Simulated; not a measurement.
# CrBrO: a trial structure relaxed, part 2 of 2

The task: take a trial cell of CrBrO to zero force and stress.

DFT PBE, scalar-relativistic, plane waves, PAW.

### Step 4. Full relaxation

The end of the coarse run is the new start.

input.yaml

```yaml
crystal:
  lattice:
    - [3.229828627, 0.0, 0.0]
    - [-1.6149143135, 2.7981181022, 0.0]
    - [0.0, 0.0, 29.34658728]
  atoms:
    - { symbol: Cr, position: [0.499898218, -0.0002035639, 0.27384235], spin: 2.63 }
    - { symbol: Br, position: [0.166644825, 0.3332896499, 0.3346072864] }
    - { symbol: O, position: [0.833456957, 0.666913914, 0.2494354669] }
  periodic: [true, true, false]
basis:
  ecutwfc: 420
kpoints:
  mp_grid: { grid: [12, 12, 1] }
hamiltonian:
  xc: pbe
scf:
  occupations: { method: gaussian, width: 0.01 }
output:
  forces: true
  stress: true
  eigenvalues: true
  populations: true
  write_density: true
  write_potential: true
  elf: true
  volumetric_format: npy
magnetization:
  spin_polarized: true
relax:
  adjacent_minimum: "off"
  f_tol: 0.01
  max_steps: 80
  cell: { stress_2d_tol: 0.02 }
```

Launch:

```sh
$ dft run input.yaml --threads 1 --pin off --max-ram 2560MiB --backend cpu --events-out ev --progress --plain --runs-dir out
```

Log:

```text
Warning: RAYON_NUM_THREADS=1 ignored (pool sized by the plan → 1); use --threads N
Engine: dft, x86_64-unknown-linux-gnu
Pseudopotentials: kind: paw
Pseudopotential: Cr, paw, valence charge 14, recommended cutoff 420 eV (normal), Cr.paw
Pseudopotential: Br, paw, valence charge 7, recommended cutoff 420 eV (normal), Br.paw
Pseudopotential: O, paw, valence charge 6, recommended cutoff 420 eV (normal), O.paw
Functional definition: PBE
  parameter kappa = 0.804
  parameter beta = 0.06672455060314922
  exchange = pbe_x(kappa = kappa, mu = beta*pi^2/3)
  correlation = pbe_c(beta = beta)
Crystal: 3 atoms, lattice volume = 265.218 Å³
Basis set: ecut = 420 eV, 5271 PW (Γ), exchange–correlation on 48×48×400 points (8 copies of the dense FFT grid, shifted against one another)
Bands: 19, of which v1, the nominal top of the filled ones, is band 14 counted from 1 (13 counted from 0)
Symmetry: 2 space group operations
Space group: Cm (ITA 8), of the structure as read, at distance tolerance 6.4e-5 Å
Magnetic group: BNS 8.32 (UNI 39), of the structure as read, at distance tolerance 6.4e-5 Å
k-points: 43 of 144 (time reversal used)
Non-local potential: Cr, projectors of the file, l = 0: 3, l = 1: 2, l = 2: 3, l = 3: 1
Non-local potential: Br, projectors of the file, l = 0: 2, l = 1: 2, l = 2: 2
Non-local potential: O, projectors of the file, l = 0: 2, l = 1: 2, l = 2: 1
PAW form: soft (Blöchl's): semilocal exchange-correlation on the pseudo side does not see the compensation charge
PAW one-centre angular grid: Cr, 590 points (default); XC on 64 Gauss nodes
PAW one-centre angular grid: Br, 110 points (default); XC on 64 Gauss nodes
PAW one-centre angular grid: O, 110 points (default); XC on 64 Gauss nodes
Initial density: superposition of atomic densities (neutral atoms: chi_scale 0, normalization atom)
Starting moments: Σ|m| = 2.63 μB on 1 of 3 sites
Initial wavefunctions: pseudopotential atomic-orbital guess
Functional: x = pbe(κ = 0.804, μ = 0.2195149727645171), c = pbe(β = 0.06672455060314922)
SCF iter   1: F=—  HF=-6731.845595 eV  |F-HF|=—  |Δ(HF+E_count)|=         —  Δρ=3.88e-2 (↑3.45e-2 ↓3.88e-2)  dr2=1.53e1  dr2_m=3.12e-1  M=3.000 μB ∫|m|=3.016 μB  β_m=0.30  ethr=3.10e-3  ⟨swp⟩=15.5  Hψ=15104  notcnv=0
Mixer restart at iter 1: flushing history
preconditioner: auto → none  [insulator: Δε(μ)=0.538 eV  Ē_g=9.284 eV  σ=0.010 eV  W_gap=1.00  n_scr=16 (ndim 8)  ℏωp=9.4 eV  f_vac=0.782  D(μ)=0.00/eV (n_scr^D=0)  ε∞_Penn≈2.0]
SCF iter   2: F=—  HF=-6729.605841 eV  |F-HF|=—  |Δ(HF+E_count)|=    2.24e0  Δρ=2.39e-2 (↑2.39e-2 ↓1.69e-2)  dr2=3.96e0  dr2_m=4.09e-1  M=3.000 μB ∫|m|=3.057 μB  β_m=0.27  ethr=3.10e-3  ⟨swp⟩=5.2  Hψ=5403  notcnv=0  defer=78
SCF iter   3: F=—  HF=-6729.319806 eV  |F-HF|=—  |Δ(HF+E_count)|=   2.86e-1  Δρ=1.46e-2 (↑1.46e-2 ↓1.09e-2)  dr2=1.64e0  dr2_m=2.76e-1  M=3.000 μB ∫|m|=3.047 μB  β_m=0.26  ethr=3.10e-3  ⟨swp⟩=3.5  Hψ=4316  notcnv=0  defer=85
SCF iter   4: F=—  HF=-6729.138776 eV  |F-HF|=—  |Δ(HF+E_count)|=   1.81e-1  Δρ=9.34e-3 (↑9.15e-3 ↓9.34e-3)  dr2=2.33e-1  dr2_m=1.47e-1  M=3.000 μB ∫|m|=3.058 μB  β_m=0.33  ethr=3.10e-3  ⟨swp⟩=2.9  Hψ=3093  notcnv=0  defer=79
SCF iter   5: F=—  HF=-6729.170637 eV  |F-HF|=—  |Δ(HF+E_count)|=         —  Δρ=5.26e-3 (↑5.26e-3 ↓3.28e-3)  dr2=1.13e-1  dr2_m=3.06e-2  M=3.000 μB ∫|m|=3.109 μB  β_m=0.33  ethr=8.62e-4  ⟨swp⟩=3.1  Hψ=3561  notcnv=0  defer=83
SCF iter   6: F=—  HF=-6729.160463 eV  |F-HF|=—  |Δ(HF+E_count)|=   1.02e-2  Δρ=2.51e-3 (↑2.51e-3 ↓1.15e-3)  dr2=3.54e-2  dr2_m=4.81e-3  M=3.000 μB ∫|m|=3.109 μB  β_m=0.43  ethr=4.18e-4  ⟨swp⟩=2.7  Hψ=2854  notcnv=0  defer=83
SCF iter   7: F=—  HF=-6729.156984 eV  |F-HF|=—  |Δ(HF+E_count)|=   3.48e-3  Δρ=5.92e-4 (↑5.00e-4 ↓5.92e-4)  dr2=6.76e-4  dr2_m=5.71e-4  M=3.000 μB ∫|m|=3.110 μB  β_m=0.46  ethr=1.31e-4  ⟨swp⟩=3.2  Hψ=3135  notcnv=0  defer=83
SCF iter   8: F=—  HF=-6729.156929 eV  |F-HF|=—  |Δ(HF+E_count)|=   5.57e-5  Δρ=3.79e-4 (↑1.46e-4 ↓3.79e-4)  dr2=7.29e-4  dr2_m=1.01e-4  M=3.000 μB ∫|m|=3.112 μB  β_m=0.45  ethr=2.50e-6  ⟨swp⟩=3.4  Hψ=4288  notcnv=0  defer=83
SCF iter   9: F=—  HF=-6729.156851 eV  |F-HF|=—  |Δ(HF+E_count)|=   7.76e-5  Δρ=1.29e-4 (↑4.19e-5 ↓1.29e-4)  dr2=6.31e-5  dr2_m=1.23e-5  M=3.000 μB ∫|m|=3.113 μB  β_m=0.63  ethr=2.50e-6  ⟨swp⟩=2.7  Hψ=2549  notcnv=0  defer=83
SCF iter  10: F=—  HF=-6729.156854 eV  |F-HF|=—  |Δ(HF+E_count)|=   2.76e-6  Δρ=3.93e-5 (↑3.93e-5 ↓2.15e-5)  dr2=9.02e-6  dr2_m=8.17e-7  M=3.000 μB ∫|m|=3.114 μB  β_m=0.67  ethr=2.34e-7  ⟨swp⟩=3.2  Hψ=3375  notcnv=0  defer=83
SCF iter  11: F=—  HF=-6729.156853 eV  |F-HF|=—  |Δ(HF+E_count)|=   1.05e-6  Δρ=1.20e-5 (↑1.20e-5 ↓8.10e-6)  dr2=1.06e-6  dr2_m=1.26e-7  M=3.000 μB ∫|m|=3.114 μB  β_m=0.70  ethr=3.34e-8  ⟨swp⟩=2.4  Hψ=2450  notcnv=0  defer=83
SCF iter  12: F=—  HF=-6729.156853 eV  |F-HF|=—  |Δ(HF+E_count)|=   8.26e-8  Δρ=2.84e-6 (↑2.84e-6 ↓1.08e-6)  dr2=1.00e-8  dr2_m=8.11e-9  M=3.000 μB ∫|m|=3.114 μB  β_m=0.76  ethr=3.92e-9  ⟨swp⟩=3.0  Hψ=2944  notcnv=0  defer=83
SCF iter  13: F=-6729.156853 eV  HF=-6729.156853 eV  |F-HF|=3.09e-8  |Δ(HF+E_count)|=   8.95e-9  Δρ=1.41e-6 (↑1.41e-6 ↓7.44e-7)  dr2=3.20e-8  dr2_m=4.76e-10  M=3.000 μB ∫|m|=3.114 μB  ethr=3.72e-11  ⟨swp⟩=17.6  Hψ=17704  notcnv=0
SCF 1 converged in 13 iterations: F = -6729.156853 eV  dr2 = 3.20e-8
relax step   1: F+E_penalty+E_count = -6729.15685257 eV  Δ(F+E_penalty+E_count) = +0.000e0 eV  max|allowed force component| = 1.186e-2 eV/Å  Δτ_max = 0.0000 Å  P = +0.114 N/m  Ω = 265.218 Å³  fix = [c, alpha, beta]  reactions: c +0.000 N/m; alpha +0.000 N/m/rad  (13 SCF iters, dr2 threshold 1.00e-7 eV, accepted)
[... 15 lines left out ...]
relax step   2: F+E_penalty+E_count = -6729.15679660 eV  Δ(F+E_penalty+E_count) = +5.596e-5 eV  max|allowed force component| = 9.971e-3 eV/Å  Δτ_max = 0.0013 Å  P = +0.046 N/m  Ω = 265.535 Å³  energy of the carried Pulay correction = -1.041e-4 eV  fix = [c, alpha, beta]  reactions: c +0.000 N/m; alpha +0.000 N/m/rad  (8 SCF iters, dr2 threshold 2.70e-8 eV, accepted)
[... 13 lines left out ...]
relax step   3: F+E_penalty+E_count = -6729.15672741 eV  Δ(F+E_penalty+E_count) = +6.919e-5 eV  max|allowed force component| = 4.928e-2 eV/Å  Δτ_max = 0.0026 Å  P = +0.033 N/m  Ω = 265.509 Å³  energy of the carried Pulay correction = -9.560e-5 eV  fix = [c, alpha, beta]  (9 SCF iters, dr2 threshold 5.42e-9 eV, rejected (line search))
[... 17 lines left out ...]
relax step   4: F+E_penalty+E_count = -6729.15676505 eV  Δ(F+E_penalty+E_count) = +3.155e-5 eV  max|allowed force component| = 3.665e-3 eV/Å  Δτ_max = 0.0006 Å  P = -0.007 N/m  Ω = 265.667 Å³  energy of the carried Pulay correction = -1.476e-4 eV  fix = [c, alpha, beta]  reactions: c -0.000 N/m; alpha -0.000 N/m/rad  (13 SCF iters, accepted)
[... 15 lines left out ...]
relax step   5: F+E_penalty+E_count = -6729.15688259 eV  Δ(F+E_penalty+E_count) = -1.175e-4 eV  max|allowed force component| = 3.666e-3 eV/Å  Δτ_max = 0.0000 Å  P = -0.004 N/m  Ω = 265.667 Å³  fix = [c, alpha, beta]  reactions: c +0.000 N/m; alpha -0.000 N/m/rad  stress off target by 1.03e-2 N/m on what of the cell is left free  SCF on the basis re-selected at this cell (its energy is not comparable with the rows above)  (10 SCF iters)
basis re-selected at this cell: Δ(F+E_penalty+E_count) = -1.175e-4 eV, ΔP = +0.003 N/m vs the last step (what re-selecting the basis moved, of the pressure what is left beyond the Pulay correction that the steps carried, after the strain that the cell walked since its last selection, with what the two solves' SCF thresholds leave and, on support functions, any second-order correction that the steps lacked; it is no measure of the basis error at this ecutwfc). This SCF's stress stands 1.03e-2 N/m from its target on what of the cell is left free (relax.cell.stress_2d_tol is 2.00e-2 N/m) and its largest allowed force component is 3.67e-3 eV/Å (relax.f_tol is 1.00e-2 eV/Å): within both
WARN: The output density's exchange-correlation potential varies sharply where the density is thin. Do not read a vacuum level from v_tot or v_xc, or from such a field of the output density. On a cell that repeats whose density bears no net charge and no dipole along the vacuum's axis use v_es (v_loc + v_h of the components); under efield.dipole_correction with no amplitude use v_es + v_field, which holds any external_charges[].barrier, or the levels of the report's work_function block, which leave it out; under a non-zero efield.amplitude the vacuum is tilted and has no level; on a cell that repeats and bears such a dipole with no correction it is tilted too, and efield.dipole_correction with no amplitude gives each side of its ramp a level where efield: is served; in a cell that repeats whose density bears a net charge (total_charge, or a fill off its count) it is curved and has none; of a slab under crystal.periodic whose density bears no net charge use v_es, which has a level on each side, short of where the two are joined; of another it falls or rises all the way out and has none; of a slab beside external_charges read slab_vacuum_level instead, which it has where they leave it neutral. The grid or the basis barely resolves most such structure, and the values can differ between equally converged runs; as a rule a tighter scf.convergence.dr2_threshold does not remove it. Where the density itself ripples (under the LDA too) a higher basis.ecutwfc lessens it. The files hold the spikes' plane waves up to the density's cutoff. Files: v_tot_of_output_density and the like, and their columns of v_z.tsv (output.write_potential); v_xc_of_output_density and the like, and their columns of v_comp_z.tsv (output.write_potential_components). Measured: with its Gaussian average of σ = 0.25 Å subtracted twice, the exchange-correlation potential is over 0.1 eV at 294 of the grid points where the equally averaged density (valence and model cores) is under 1e-3 e/Å³, and 0.670 eV at the most among them, at an averaged density of 2.2e-7 e/Å³. The input density's (outcome.potential() and, of a run that writes arrays, v_tot and v_xc) is over 0.1 eV, so measured, at 70 points of its own thin density, 0.257 eV at the most. See output.write_potential in the manual, Limitations
SCF converged after 10 iterations
Magnetization: 3.0000 μB (15.0000 up, 12.0000 down)
Absolute magnetization: 3.1198 μB (∫|ρ↑−ρ↓|, with the PAW one-centre terms)
Spin contamination: 0.0343 ħ² per cell (⟨S²⟩ above its minimum at these occupations)
Per-site moments (μB) at R_I (Å): [(2.3939918543162952, 0.8245810005214911), (0.005565028938738172, 1.0643616331802384), (0.03179257195261358, 0.8245810005214911)]
Free energy (F): -6729.156883 eV
Harris-Foulkes:  -6729.156883 eV  (|F-HF|=2.28e-10)
Internal energy: -6729.156883 eV  (E = F + TS)
E sigma→0 (E₀):  -6729.156883 eV
Fermi energy:    -5.072912 eV
--- Per-component energies (eV) ---
  E_band       = -665.835892
  E_kinetic    = 647.302444
  E_local      = -47141.494665  (includes V_loc(G=0)·N_el)
  E_nonlocal   = 200.217071
  E_hartree    = 23144.276101
  E_xc         = -475.999754
  E_vxc        = -373.173614  (∫ρ·V_xc dr)
  E_paw        = -3600.813142  (= ΣΔE_a)
  E_vpaw       = -287.242123  (= ΣTr[D̂ρ^β])
  E_aug_tail   = 0.002741  (compensation charges beyond the density's cutoff)
  E_ewald      = 20497.352322
  E_smearing   = -0.000000  (= −TS)
  E_closure    = 0.000000  (closes the sum)
  Σ components = -6729.156883   (vs F -6729.156883, Δ=0.00e0)
--- Forces (eV/Å), atoms counted from 1 ---
  atom   1  Cr    -0.00000000     0.00366585    -0.00057602
  atom   2  Br     0.00000000    -0.00052162    -0.00153674
  atom   3  O     -0.00000000    -0.00314424     0.00211274
  max |Σ_I F_I| component: 1.80e-8 eV/Å
--- 2D stress c σ (N/m, compression-positive) ---
        0.002516       0.000000       0.000000
        0.000000      -0.010324      -0.000000
        0.000000      -0.000000       0.000000
  P = ½ c Tr σ = -0.0039 N/m
--- Band table (eV; the first three rows and the last of 86) ---
  k-point 0 ↑: bands = ["-78.5738", "-49.9329", "-49.9328", "-49.8147", "-23.8165", "-21.8723", "-11.1040", "-10.3688", "-10.3686", "-8.8921", "-6.9262", "-6.9246", "-6.1931", "-6.1922", "-5.4248", "-3.2382", "-3.2366", "-1.7747", "-0.7689"]
  k-point 1 ↑: bands = ["-78.5734", "-49.9378", "-49.9340", "-49.8140", "-23.7805", "-21.8162", "-11.1348", "-10.3352", "-10.3188", "-8.8159", "-7.2730", "-7.1009", "-6.4362", "-6.1080", "-5.2753", "-3.4644", "-3.2982", "-1.5751", "-0.6017"]
  k-point 2 ↑: bands = ["-78.5723", "-49.9513", "-49.9371", "-49.8121", "-23.6844", "-21.6519", "-11.1924", "-10.2453", "-10.1797", "-8.6732", "-8.2943", "-7.4437", "-6.5137", "-6.0183", "-5.2136", "-3.9232", "-3.4499", "-1.0654", "-0.1463"]
  k-point 42 ↓: bands = ["-75.6062", "-47.2045", "-47.1666", "-46.6852", "-23.2521", "-20.7318", "-11.0073", "-10.4044", "-9.6185", "-9.5207", "-8.7342", "-7.8787", "-4.0771", "-3.2273", "-3.1877", "-2.8267", "-2.3078", "1.4151", "2.5183"]
--- Relaxed structure (4 steps of the walk, 3 accepted, 1 SCFs on fresh bases) ---
  F+E_penalty+E_count = -6729.15688259 eV   max|allowed force component| = 3.666e-3 eV/Å   (the final SCF, on the basis selected at the relaxed cell)
  cell:  # Å, volume = 265.6675 Å³
    - [3.2328706822366473, 0.0, -9.472764373835292e-112]
    - [-1.6164353411183237, 2.8002219482281996, 1.8072997660294836e-112]
    - [-8.607060577633302e-111, -3.0720137526476756e-111, 29.34658728]
  atoms:
    - { symbol: Cr, position: [0.49994341794727165, -0.00011316410545672728, 0.27385723324008643] }
    - { symbol: Br, position: [0.16669348436175635, 0.3333869687235127, 0.334570419195533] }
    - { symbol: O, position: [0.8333630976909719, 0.666726195381944, 0.24945745086438048] }
--- Löwdin populations: 3 sites ---
  site symbol       q [e]    m [muB]
     0     Cr     12.9495     2.8706
     1     Br      7.1706     0.0307
     2      O      6.7166     0.0505
  spilling = 0.006049 (of n_electrons = 27.000000)
```

Run time: 6.1 min. Hardware: 1 thread of Intel Xeon at 2.70GHz, shared host; peak memory 0.77 GiB.

Relaxation path:

```csv
step,energy from step 1 (eV/cell),largest force component (eV/Å),area (Å²)
1,0.0000,0.0119,9.037
2,0.0001,0.0100,9.048
3,0.0001,0.0493,9.047
4,0.0001,0.0037,9.053
5,0.0000,0.0037,9.053
```

Step 1 is the start. The plane-wave basis is chosen anew at step 5, where the geometry repeats and the energy can jump. Not accepted: step 3.

```csv
,before,after
a (Å),3.230,3.233
b (Å),3.231,3.233
γ (°),120.0,120.0
area (Å²/atom),3.01,3.02
thickness between outermost nuclei (Å),2.50,2.50
shortest distance (Å),1.997,1.999
layer group,p3m1 (No. 69),p3m1 (No. 69)
```

Per atom:

```csv
atom,moment in the atom's sphere (μB),Löwdin electrons
Cr1,2.39,12.95
Br2,0.01,7.17
O3,0.03,6.72
```

The Löwdin counts miss 0.16 of the 27 electrons, which the atomic orbitals do not span, so they are no charges.

Density in a lattice plane of the grid's cell (edges 3.23 and 29.35 Å, at 0.333 of the third edge), which holds Br.

Ten even steps from ' ' (0.00 e/Å³) to '@' (1.10 e/Å³):
```
            
            
            
            
            
            
            
            
            
            
            
            
@@%%@@--  --
==++==::..::
      ::++::
            
            
            
            
            
```
Columns run along the first of these edges and rows up along the second, over one cell in 6 and 20 even steps from the bottom left corner. Atoms in the plane (fractional): Br at (0.17, 0.33).

ELF in the same plane.

Values, 12 rows by 6 columns:
```
0.00 0.00 0.00 0.00 0.00 0.00
0.00 0.00 0.00 0.00 0.00 0.00
0.00 0.00 0.00 0.00 0.00 0.00
0.00 0.00 0.00 0.00 0.00 0.00
0.00 0.00 0.00 0.00 0.00 0.00
0.00 0.00 0.00 0.00 0.00 0.00
0.05 0.08 0.05 0.01 0.00 0.01
0.53 0.01 0.52 0.75 0.13 0.77
0.09 0.03 0.09 0.31 0.47 0.33
0.00 0.00 0.00 0.00 0.00 0.00
0.00 0.00 0.00 0.00 0.00 0.00
0.00 0.00 0.00 0.00 0.00 0.00
```
Columns run along the first of these edges and rows up along the second, over one cell in 6 and 12 even steps from the bottom left corner. Atoms in the plane (fractional): Br at (0.17, 0.33).

Both are smooth fields of the valence electrons: close to the nuclei they are not physical.

Spin density (up less down) in a lattice plane of the grid's cell (edges 3.23 and 29.35 Å, at 0.333 of the third edge), which holds Br.

Values in e/Å³, 12 rows by 6 columns:
```
0.00 0.00 0.00 0.00 0.00 0.00
0.00 0.00 0.00 0.00 0.00 0.00
0.00 0.00 0.00 0.00 0.00 0.00
0.00 0.00 0.00 0.00 0.00 0.00
0.00 0.00 0.00 0.00 0.00 0.00
0.00 0.00 0.00 0.00 0.00 0.00
0.00 0.00 0.00 0.00 0.00 0.00
0.01 0.00 0.01 0.00 0.00 0.00
0.01 0.01 0.01 0.03 0.03 0.03
0.00 0.00 0.00 0.00 0.00 0.00
0.00 0.00 0.00 0.00 0.00 0.00
0.00 0.00 0.00 0.00 0.00 0.00
```
Columns run along the first of these edges and rows up along the second, over one cell in 6 and 12 even steps from the bottom left corner. Atoms in the plane (fractional): Br at (0.17, 0.33).

Outside the cores ELF peaks at 0.90 beside Br, off the lines to its neighbours, 0.9 Å from Br; 0.88 on the Br–Cr line, 0.8 Å from Br; 0.87 beside O, off the lines to its neighbours, 0.5 Å from O.

### Step 5. Results

This closing draws on all 2 parts. Changes of volume or cell count from the first structure of part 1.

```
                                                              quantity                                 value
                                symmetry at the end (tolerance 0.02 Å)             layer group p3m1 (No. 69)
                                                          relaxed cell  a = 3.233 Å, b = 3.233 Å, γ = 120.0°
                                                                  area                          3.02 Å²/atom
                                    thickness between outermost nuclei                                2.50 Å
energy over the elements (uncorrected; H, N, O, F and Cl as molecules)                         -1.09 eV/atom
                                                       gap on the mesh                               0.24 eV
                                                          total moment                          3.00 μB/cell
```

What this shows: The symmetry goes from layer group cm11 (No. 13) to layer group p3m1 (No. 69), and the area per atom grows by 5.9 % from the first guess. A negative formation energy is needed for stability but isn't enough; other structures and compounds were not set against it here. No finished test with a distortion of lower symmetry is shown, so the end may be a saddle point. Other magnetic orders were not searched.
